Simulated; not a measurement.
# C3H6ClGa: single points with varied inputs

How do the results and run time of C3H6ClGa respond when the settings are drawn wide?

The runs use an electronic-structure code, Gaussian basis; the settings change from run to run.

**1. The molecule**

The structure was relaxed beforehand with PBE0-D4 in a triple-zeta def2 set.

SMILES `C=[CH][Ga]([CH3])[Cl]`, 11 atoms, charge 0, spin multiplicity 1.

Atoms are counted from 1 here; the program's logs count them from 0.

Bond lengths: C1–C2 1.332 Å, C1–H6 1.087 Å, C1–H7 1.088 Å, C2–Ga3 1.942 Å, C2–H8 1.089 Å, Ga3–C4 1.952 Å, Ga3–Cl5 2.171 Å, C4–H9 1.092 Å, C4–H10 1.091 Å, C4–H11 1.092 Å. Angles: C2–C1–H6 121.6°, C2–C1–H7 122.2°, H6–C1–H7 116.2°, C1–C2–Ga3 121.4°, C1–C2–H8 118.4°, Ga3–C2–H8 120.2°, C2–Ga3–C4 132.5°, C2–Ga3–Cl5 112.6°, C4–Ga3–Cl5 114.9°, Ga3–C4–H9 109.5°, Ga3–C4–H10 112.2°, Ga3–C4–H11 109.5°, H9–C4–H10 109.0°, H9–C4–H11 107.4°, H10–C4–H11 109.0°.

**2. SPW92/def2-TZVPD**

Set apart from the defaults: the search for lower states set to full.

The input, in.yaml:

```yaml
crystal:
  periodic: [false, false, false]
  atoms:
    - {symbol: C, position_ang: [-1.761282, 0.766079, -1.485309]}
    - {symbol: C, position_ang: [-1.190837, -0.160536, -0.717898]}
    - {symbol: Ga, position_ang: [0.469059, 0.190997, 0.227482]}
    - {symbol: C, position_ang: [1.567825, -0.900564, 1.415213]}
    - {symbol: Cl, position_ang: [1.222285, 2.196318, -0.126137]}
    - {symbol: H, position_ang: [-1.320604, 1.751399, -1.611650]}
    - {symbol: H, position_ang: [-2.690813, 0.583017, -2.020122]}
    - {symbol: H, position_ang: [-1.677695, -1.130119, -0.628691]}
    - {symbol: H, position_ang: [1.652718, -0.409639, 2.387166]}
    - {symbol: H, position_ang: [1.153797, -1.899497, 1.556656]}
    - {symbol: H, position_ang: [2.575548, -0.987435, 1.003279]}
basis:
  gaussian: {orbitals: def2-TZVPD}
hamiltonian: {xc: {name: SPW92}}
scf: {lower_state_search: full}
output: {forces: true}
```

The run is started by

```
$ dft run in.yaml --threads 4 --pin off --events-out ev --progress --plain --max-ram 10444MiB
```

The log of the run (excerpt; [...] marks lines left out):

```text
Functional definition: SPW92
  name "SPW92"
  cite "Dirac, Proc. Camb. Phil. Soc. 26, 376 (1930) doi:10.1017/S0305004100016108"
  cite "Slater, Phys. Rev. 81, 385 (1951) doi:10.1103/PhysRev.81.385"
  cite "Perdew & Wang, Phys. Rev. B 45, 13244 (1992) doi:10.1103/PhysRevB.45.13244"
[...]
1484 factors; their error is unknown
[...]
mean field -67958.91120378 eV, -2497.4439225346 hartree, gradient 5.9e-5 eV, S^2 0.000000; 1 other end points of the search recorded, 0 dependent functions left out
[...]
reference -67958.91126426 eV, -2497.4439247569 hartree; 36, 36 occupied and 229, 229 virtual orbitals, 1484 factors
Total energy: -67958.91126426 eV, -2497.4439247569 hartree
Atom 0 at    -1.761282     0.766079    -1.485309 Å, force     0.175594    -0.223657     0.209948 eV/Å
Atom 1 at    -1.190837    -0.160536    -0.717898 Å, force     0.340473     0.363953     0.070949 eV/Å
Atom 2 at     0.469059     0.190997     0.227482 Å, force     0.011398    -0.083247     0.041983 eV/Å
Atom 3 at     1.567825    -0.900564     1.415213 Å, force    -0.317956     0.322049    -0.345516 eV/Å
Atom 4 at     1.222285     2.196318    -0.126137 Å, force    -0.134979    -0.255235     0.019530 eV/Å
Atom 5 at    -1.320604     1.751399    -1.611650 Å, force     0.200381     0.354998    -0.017926 eV/Å
Atom 6 at    -2.690813     0.583017    -2.020122 Å, force    -0.296722    -0.080274    -0.161707 eV/Å
Atom 7 at    -1.677695    -1.130119    -0.628691 Å, force    -0.104587    -0.314248     0.064120 eV/Å
Atom 8 at     1.652718    -0.409639     2.387166 Å, force     0.008806     0.163859     0.244919 eV/Å
Atom 9 at     1.153797    -1.899497     1.556656 Å, force    -0.144968    -0.253338     0.009068 eV/Å
Atom 10 at     2.575548    -0.987435     1.003279 Å, force     0.262559     0.005140    -0.135369 eV/Å
Dipole moment:    -0.226438    -0.498962     0.062544 e Å
```

Wall time 3.1 s (4 threads of Arm Neoverse V1, shared host).

Largest force 0.569 eV/Å, dipole 2.65 D.

**3. PBE/6-31G***

Options: atoms shaken by 0.08 Å, D3(BJ) dispersion.

The input, in.yaml:

```yaml
crystal:
  periodic: [false, false, false]
  atoms:
    - {symbol: C, position_ang: [-1.785906, 0.664772, -1.469271]}
    - {symbol: C, position_ang: [-1.113404, -0.083018, -0.593664]}
    - {symbol: Ga, position_ang: [0.274058, 0.204189, 0.195249]}
    - {symbol: C, position_ang: [1.563481, -0.862869, 1.427752]}
    - {symbol: Cl, position_ang: [1.155663, 2.192663, -0.100283]}
    - {symbol: H, position_ang: [-1.413697, 1.743880, -1.648369]}
    - {symbol: H, position_ang: [-2.633314, 0.598146, -1.952982]}
    - {symbol: H, position_ang: [-1.628369, -1.059872, -0.825289]}
    - {symbol: H, position_ang: [1.625543, -0.355784, 2.307868]}
    - {symbol: H, position_ang: [1.058067, -1.853356, 1.631037]}
    - {symbol: H, position_ang: [2.651369, -1.045528, 1.065820]}
basis:
  gaussian: {orbitals: "6-31G*"}
hamiltonian: {xc: {name: PBE}, dispersion: d3bj}
output: {forces: true}
```

The command is unchanged.

The log of the run (excerpt; [...] marks lines left out):

```text
Functional definition: PBE
  name "PBE"
  cite "Perdew, Burke & Ernzerhof, Phys. Rev. Lett. 77, 3865 (1996) doi:10.1103/PhysRevLett.77.3865"
  parent pbe
[...]
1380 factors; their error is unknown
[...]
mean field -68082.50759369 eV, -2501.9860060871 hartree, gradient 2.7e-5 eV, S^2 0.000000; 0 other end points of the search recorded, 0 dependent functions left out
[...]
reference -68082.50763761 eV, -2501.9860077009 hartree; 36, 36 occupied and 75, 75 virtual orbitals, 1380 factors
Total energy: -68082.74509844 eV, -2501.9947342254 hartree
Atom 0 at    -1.785906     0.664772    -1.469271 Å, force     5.340843     5.469009     1.987290 eV/Å
Atom 1 at    -1.113404    -0.083018    -0.593664 Å, force    -9.795271    -4.164154    -6.073280 eV/Å
Atom 2 at     0.274058     0.204189     0.195249 Å, force    10.038844     0.976588     5.577572 eV/Å
Atom 3 at     1.563481    -0.862869     1.427752 Å, force    -0.245892    -2.188723    -3.630146 eV/Å
Atom 4 at     1.155663     2.192663    -0.100283 Å, force    -0.040635     0.280398    -0.048719 eV/Å
Atom 5 at    -1.413697     1.743880    -1.648369 Å, force    -0.272289    -1.058828     0.356011 eV/Å
Atom 6 at    -2.633314     0.598146    -1.952982 Å, force    -4.837662    -1.770538    -2.766421 eV/Å
Atom 7 at    -1.628369    -1.059872    -0.825289 Å, force     0.771563    -0.255278     1.569115 eV/Å
Atom 8 at     1.625543    -0.355784     2.307868 Å, force     0.196061     1.802261     3.041666 eV/Å
Atom 9 at     1.058067    -1.853356     1.631037 Å, force     0.557976     0.575110    -0.145341 eV/Å
Atom 10 at     2.651369    -1.045528     1.065820 Å, force    -1.713537     0.334154     0.132252 eV/Å
Dipole moment:    -0.526983    -0.520170    -0.112859 e Å
```

Wall time 1.3 s (4 threads of Arm Neoverse V1, shared host).

Largest force 12.254 eV/Å, dipole 3.60 D.

**4. HSE06/cc-pVDZ**

Options: atoms shaken by 0.08 Å.

The input, in.yaml:

```yaml
crystal:
  periodic: [false, false, false]
  atoms:
    - {symbol: C, position_ang: [-1.844065, 0.868284, -1.483318]}
    - {symbol: C, position_ang: [-1.233125, -0.171742, -0.717641]}
    - {symbol: Ga, position_ang: [0.469660, 0.341494, 0.228343]}
    - {symbol: C, position_ang: [1.629873, -0.891632, 1.270756]}
    - {symbol: Cl, position_ang: [1.146151, 2.258258, 0.029537]}
    - {symbol: H, position_ang: [-1.180054, 1.704716, -1.583140]}
    - {symbol: H, position_ang: [-2.734559, 0.700083, -1.913919]}
    - {symbol: H, position_ang: [-1.579081, -1.121455, -0.574957]}
    - {symbol: H, position_ang: [1.554626, -0.441955, 2.362069]}
    - {symbol: H, position_ang: [1.230658, -1.688574, 1.571437]}
    - {symbol: H, position_ang: [2.777030, -1.004091, 1.021567]}
basis:
  gaussian: {orbitals: cc-pVDZ}
hamiltonian: {xc: {name: HSE06}}
output: {forces: true}
```

Same command.

The log of the run (excerpt; [...] marks lines left out):

```text
Functional definition: HSE06
  name "HSE06"
  cite "Heyd, Scuseria & Ernzerhof, J. Chem. Phys. 118, 8207 (2003) doi:10.1063/1.1564060"
  cite "Krukau, Vydrov, Izmaylov & Scuseria, J. Chem. Phys. 125, 224106 (2006) doi:10.1063/1.2404663"
  cite "Heyd & Scuseria, J. Chem. Phys. 120, 7274 (2004) doi:10.1063/1.1668634"
  cite "Ernzerhof & Perdew, J. Chem. Phys. 109, 3313 (1998) doi:10.1063/1.476928"
  cite "Perdew, Burke & Ernzerhof, Phys. Rev. Lett. 77, 3865 (1996) doi:10.1103/PhysRevLett.77.3865"
  parent pbe
[...]
  # The whole range is PBE's own exchange, as in plane waves. The composition of these papers is wPBEh.
[...]
1172 factors; integrals over basis functions are off by at most 1.3e-3 eV
101 factors; integrals over basis functions are off by at most 2.6e-7 eV
[...]
Atom 1 at    -1.233125    -0.171742    -0.717641 Å, force     0.780894     6.229954    -1.688364 eV/Å
Atom 2 at     0.469660     0.341494     0.228343 Å, force    -0.838661    -3.350447    -0.264777 eV/Å
Atom 3 at     1.629873    -0.891632     1.270756 Å, force     4.703370     8.065076    -0.110032 eV/Å
Atom 4 at     1.146151     2.258258     0.029537 Å, force     0.741496     2.410625    -0.271718 eV/Å
Atom 5 at    -1.180054     1.704716    -1.583140 Å, force    -0.382064     1.143958    -0.321982 eV/Å
Atom 6 at    -2.734559     0.700083    -1.913919 Å, force    -3.588171    -0.184444    -2.096827 eV/Å
Atom 7 at    -1.579081    -1.121455    -0.574957 Å, force    -1.677230    -2.839490     0.307417 eV/Å
Atom 8 at     1.554626    -0.441955     2.362069 Å, force     0.737533     0.168494    -1.691932 eV/Å
Atom 9 at     1.230658    -1.688574     1.571437 Å, force    -3.613140    -8.099365     1.459560 eV/Å
Atom 10 at     2.777030    -1.004091     1.021567 Å, force    -2.281423     0.308768     0.378269 eV/Å
Dipole moment:    -0.203765    -0.334348     0.050223 e Å
```

Run time: 2.5 s. Hardware: 4 threads of Arm Neoverse V1, shared host.

Largest force 9.337 eV/Å, dipole 1.90 D.

**5. wB97X/ANO-RCC-VTZP**

Set apart from the defaults: charge +1, multiplicity 2, restricted open-shell orbitals, finite nuclei.

The input, in.yaml:

```yaml
crystal:
  periodic: [false, false, false]
  atoms:
    - {symbol: C, position_ang: [-1.761282, 0.766079, -1.485309]}
    - {symbol: C, position_ang: [-1.190837, -0.160536, -0.717898]}
    - {symbol: Ga, position_ang: [0.469059, 0.190997, 0.227482]}
    - {symbol: C, position_ang: [1.567825, -0.900564, 1.415213]}
    - {symbol: Cl, position_ang: [1.222285, 2.196318, -0.126137]}
    - {symbol: H, position_ang: [-1.320604, 1.751399, -1.611650]}
    - {symbol: H, position_ang: [-2.690813, 0.583017, -2.020122]}
    - {symbol: H, position_ang: [-1.677695, -1.130119, -0.628691]}
    - {symbol: H, position_ang: [1.652718, -0.409639, 2.387166]}
    - {symbol: H, position_ang: [1.153797, -1.899497, 1.556656]}
    - {symbol: H, position_ang: [2.575548, -0.987435, 1.003279]}
basis:
  gaussian: {orbitals: ANO-RCC-VTZP, nuclear_model: gaussian}
total_charge: 1
magnetization: {spin_polarized: false, initial_magnetization: 1}
hamiltonian: {xc: {name: wB97X}}
output: {forces: true}
```

Launched as before.

The log of the run (excerpt; [...] marks lines left out):

```text
Functional definition: wB97X
  name "wB97X"
  cite "Chai & Head-Gordon, J. Chem. Phys. 128, 084106 (2008) doi:10.1063/1.2834918"
  cite "Becke, J. Chem. Phys. 107, 8554 (1997) doi:10.1063/1.475007"
[...]
  # The coefficients of nought are those of the uniform gas.
[...]
      + exact_x_lr(omega)
[...]
      + integral(e_c_pw_opposite_spin*poly(b97_u_opposite, 1, cos1, cos2, cos3, cos4))
1802 factors; their error is unknown
448 factors; integrals over basis functions are off by at most 8.1e-6 eV
[...]
mean field -68660.87060245 eV, -2523.2404546303 hartree, gradient 7.3e-6 eV, S^2 0.750000; 6 other end points of the search recorded, 0 dependent functions left out
[...]
reference -68660.87055233 eV, -2523.2404527885 hartree; 36, 35 occupied and 215, 216 virtual orbitals, 1802 factors
Total energy: -68660.87055233 eV, -2523.2404527885 hartree
Relativity: scalar
[...]
Atom 1 at    -1.190837    -0.160536    -0.717898 Å, force    -2.278780    -0.067721    -1.470777 eV/Å
Atom 2 at     0.469059     0.190997     0.227482 Å, force     0.973006     1.892109    -0.160082 eV/Å
Atom 3 at     1.567825    -0.900564     1.415213 Å, force     0.707359    -1.279427     1.012085 eV/Å
Atom 4 at     1.222285     2.196318    -0.126137 Å, force    -0.366222    -1.062833     0.209264 eV/Å
Atom 5 at    -1.320604     1.751399    -1.611650 Å, force    -0.202506    -0.018633    -0.126237 eV/Å
Atom 6 at    -2.690813     0.583017    -2.020122 Å, force    -0.028361    -0.264914     0.094699 eV/Å
Atom 7 at    -1.677695    -1.130119    -0.628691 Å, force     0.612375    -0.275795     0.518558 eV/Å
Atom 8 at     1.652718    -0.409639     2.387166 Å, force    -0.371881     0.376538    -0.189794 eV/Å
Atom 9 at     1.153797    -1.899497     1.556656 Å, force    -0.231290     0.166538    -0.224337 eV/Å
Atom 10 at     2.575548    -0.987435     1.003279 Å, force    -0.194218     0.265423    -0.457792 eV/Å
Dipole moment:    -0.373888    -0.698139     0.049994 e Å
```

Run time: 1.9 min. Hardware: 4 threads of Arm Neoverse V1, shared host; peak memory 2.4 GiB.

Largest force 2.713 eV/Å.

(Part 1 of 2 ends here.)
